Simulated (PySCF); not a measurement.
# ClGa: electronic excitations and core binding energies

Aim: predict the electronic excitations and core binding energies of ClGa (`[Cl][Ga]`).

Programs: PySCF 2.14.0, with density-fitted response routines of our own. Each step states its level of theory. These are calculated values for one molecule in the gas phase, unless marked as measured. Atoms count from 0, in the outputs and in this text.

**Measured values to compare with.**

From Huber, Herzberg, Constants of Diatomic Molecules, NIST Chemistry WebBook, for the gas: excitation to A 3Pi0+ 3.6609 eV; excitation to B 3Pi1 3.7021 eV.

The results are compared with them further down.

**1. Starting geometry**

2 atoms, charge 0, multiplicity 1; geometry from: GFN2-xTB.

Bonds of the start (Å): Cl0–Ga1 2.17.

**2. Excited states and response: wB97X-D/def2-SVPD**

What the job is given:

```
{"job": {"kind": "uv", "xc": "wB97X-D", "basis": "def2-SVPD", "nstates": 8, "ntriplets": 3}, "charge": 0, "multiplicity": 1}
Cl     1.085856    -0.003312    -0.002336
Ga    -1.083099     0.004581    -0.011812
```

Level: TDDFT wB97X-D/def2-SVPD, vertical, gas phase, core orbitals frozen in the response.

What it wrote:

```text
coarse grid: 13736 points
cycle   1  E = -2384.7460039610  dE = -5.539e-01  |g| = 4.407e-01  |ddm| = 1.237e+00
cycle   2  E = -2384.7543775425  dE = -8.374e-03  |g| = 4.776e-01  |ddm| = 1.071e+00
cycle   3  E = -2384.7931511363  dE = -3.877e-02  |g| = 2.460e-02  |ddm| = 4.304e-01
cycle   4  E = -2384.7933053650  dE = -1.542e-04  |g| = 1.112e-02  |ddm| = 4.833e-02
cycle   5  E = -2384.7933357394  dE = -3.037e-05  |g| = 1.664e-03  |ddm| = 2.079e-02
cycle   6  E = -2384.7933375834  dE = -1.844e-06  |g| = 3.519e-04  |ddm| = 7.277e-03
final grid: 25040 points
cycle   7  E = -2384.7933716153  dE = -3.096e-07  |g| = 8.726e-04  |ddm| = 2.939e-03
cycle   8  E = -2384.7933716938  dE = -7.848e-08  |g| = 7.008e-04  |ddm| = 1.847e-03
cycle   9  E = -2384.7933718052  dE = -1.114e-07  |g| = 8.300e-05  |ddm| = 8.434e-04
cycle  10  E = -2384.7933718065  dE = -1.271e-09  |g| = 2.164e-05  |ddm| = 9.276e-05
cycle  11  E = -2384.7933718069  dE = -3.929e-10  |g| = 7.631e-06  |ddm| = 1.054e-04
converged SCF energy = -2384.7933718069

Static polarisability (au): isotropic 47.423, principal 41.108 41.108 60.054

Singlet excitations
state   eV       nm        f      main configurations
  1   5.0014    247.9   0.12556   H->L 0.93
  2   5.0014    247.9   0.12556   H->L+1 0.93
  3   6.1934    200.2   0.00000   H-1->L+1 0.47, H-2->L 0.47
  4   6.2695    197.8   0.00000   H-1->L 0.48, H-2->L+1 0.48
  5   6.2695    197.8   0.00000   H-2->L 0.48, H-1->L+1 0.48
  6   6.7800    182.9   0.04292   H-2->L+1 0.28, H-1->L 0.28, H->L+3 0.27
  7   7.2445    171.1   0.24812   H->L+2 0.85
  8   7.7197    160.6   0.70444   H->L+3 0.68, H-2->L+1 0.12, H-1->L 0.12

Triplet excitations (Tamm-Dancoff, eV): 3.8133 3.8133 5.9815
```

Wall time 1.5 s (1 thread, shared host).

Frontier orbitals and where they lie:

```csv
orbital,eV,atoms
HOMO−3,-13.76,"Cl0 64 %, Ga1 36 %"
HOMO−2,-10.97,"Cl0 91 %, Ga1 9 %"
HOMO−1,-10.97,"Cl0 91 %, Ga1 9 %"
HOMO,-9.30,"Ga1 66 %, Cl0 34 %"
LUMO,-0.05,"Ga1 83 %, Cl0 17 %"
LUMO+1,-0.05,"Ga1 83 %, Cl0 17 %"
LUMO+2,1.64,"Ga1 94 %, Cl0 6 %"
```

With each of the 8 states as a Gaussian band of 0.4 eV half-width at 1/e, the curve within the window shown has maxima at 248 nm (ε 10,000), 162 nm (ε 31,000) L/(mol cm). Beyond the last state computed it falls off for lack of states. The curve at chosen wavelengths:

| nm | ε (L/mol/cm) |
| --- | --- |
| 155 | 16487 |
| 160 | 29913 |
| 165 | 28944 |
| 170 | 20088 |
| 175 | 12355 |
| 180 | 6878 |
| 185 | 3505 |
| 191 | 1415 |
| 196 | 574 |
| 201 | 194 |
| 206 | 66 |
| 211 | 87 |
| 216 | 307 |
| 221 | 928 |
| 226 | 2207 |
| 231 | 4218 |
| 236 | 6640 |
| 241 | 8805 |
| 246 | 10029 |
| 252 | 9830 |
| 257 | 8495 |
| 262 | 6622 |
| 267 | 4711 |
| 272 | 3092 |
| 277 | 1889 |
| 282 | 1083 |

Ground-state properties from the same run:

```csv
property,computed
dipole moment (D),2.20
polarisability (Å³),7.03
HOMO–LUMO gap (eV),9.25
−ε(HOMO) (eV),9.30
```

Measured excitation energies, for comparison:

```csv
state,eV,kind
A 3Pi0+,3.66,"Te (adiabatic, minimum to minimum, no zero-point energy)"
B 3Pi1,3.70,"Te (adiabatic, minimum to minimum, no zero-point energy)"
```

Sources: gas; Huber, Herzberg, Constants of Diatomic Molecules, NIST Chemistry WebBook.

**3. Core-electron binding energies: SCAN, X2C**

What the job is given:

```
{"job": {"kind": "xps"}, "charge": 0, "multiplicity": 1}
Cl     1.085856    -0.003312    -0.002336
Ga    -1.083099     0.004581    -0.011812
```

Level: delta-SCF UKS SCAN, pcX-2 on the ionised atom, pcseg-1 elsewhere, spin-free X2C.

What it wrote:

```text
ground state, core basis on atom 0 (Cl), 87 functions
  cycle   1  E = -2401.42551908  |g| = 3.55e-01
  cycle   2  E = -2401.25742631  |g| = 8.53e-01
  cycle   3  E = -2401.45963556  |g| = 3.42e-02
  cycle   4  E = -2401.45982697  |g| = 2.42e-02
  cycle   5  E = -2401.45998914  |g| = 3.62e-03
  cycle   6  E = -2401.45999046  |g| = 1.18e-03
  cycle   7  E = -2401.45999392  |g| = 2.26e-04
  E(ground) = -2401.70115859 Eh
hole in Cl 1s of atom 0
  cycle   1  E = -2296.27870826  |g| = 5.47e+00
  cycle   2  E = -2296.92715812  |g| = 2.09e+00
  cycle   3  E = -2297.36254434  |g| = 6.25e-01
  cycle   4  E = -2297.51685346  |g| = 1.82e-01
  cycle   5  E = -2297.53490531  |g| = 3.53e-02
  cycle   6  E = -2297.53517514  |g| = 1.57e-02
  cycle   7  E = -2297.53526444  |g| = 4.59e-03
  cycle   8  E = -2297.53527390  |g| = 3.33e-04
  E(ion) = -2297.78566988 Eh   <S^2> = 0.7520   hole on atom = 1.000   binding energy = 2827.684 eV
hole in Cl 2p of atom 0
  cycle   1  E = -2393.41661319  |g| = 1.72e+00
  cycle   2  E = -2393.53276482  |g| = 1.20e+00
  cycle   3  E = -2393.88264761  |g| = 1.31e-01
  cycle   4  E = -2393.89076156  |g| = 5.37e-02
  cycle   5  E = -2393.89248398  |g| = 1.02e-02
  cycle   6  E = -2393.89252422  |g| = 5.29e-03
  cycle   7  E = -2393.89253481  |g| = 2.77e-04
  E(ion) = -2394.14305710 Eh   <S^2> = 0.7521   hole on atom = 1.001   binding energy = 205.666 eV
  2p3/2 = 205.090 eV   2p1/2 = 206.744 eV
```

Run time: 1.2 s. Hardware: 1 thread, shared host.

Binding energies by hole, beside the orbital energy of the ground state; the difference holds orbital relaxation and, for a density functional, its self-interaction error:

```csv
hole,stands for,environment,ΔSCF (eV; 2p as the shell's mean),−ε (eV),⟨S²⟩
Cl1s on Cl0,Cl0,chlorine bonded to Ga,2827.68,2763.1,0.752
Cl2p on Cl0,Cl0,chlorine bonded to Ga,205.64,192.9,0.752
```

With the spin-orbit splitting: Cl0 2p3/2 205.09, 2p1/2 206.74 eV. The table gives each 2p level as the mean over the whole 2p shell (two parts 2p3/2, one part 2p1/2), which differs a little from the single hole in the log.

**4. Summary of results**

| quantity | value |
| --- | --- |
| lowest singlet (wB97X-D/def2-SVPD) | 5.00 eV (248 nm), f = 0.126 |
| brightest single state of those computed | state 8, 7.72 eV, f = 0.704 |
| lowest triplet | 3.81 eV |
| Cl1s binding energies, SCAN/pcX-2 | Cl0 2827.68 eV |
| Cl2p binding energies, SCAN/pcX-2 | Cl0 205.64 eV |

In words: The lowest computed triplet (3.81 eV, vertical) stands against 3.66 eV for the lowest triplet in the measured list, an adiabatic value that should lie below a vertical one; the two are paired by order alone, not by symmetry. The first singlet state (HOMO→LUMO 0.93) lies at 5.00 eV and is bright; of the 8 states computed, the strongest absorption comes from state 8 at 7.72 eV (the last computed, so partners may be missing). The lowest triplet lies 1.19 eV below the lowest singlet (triplets in Tamm-Dancoff, singlets in full TDDFT).
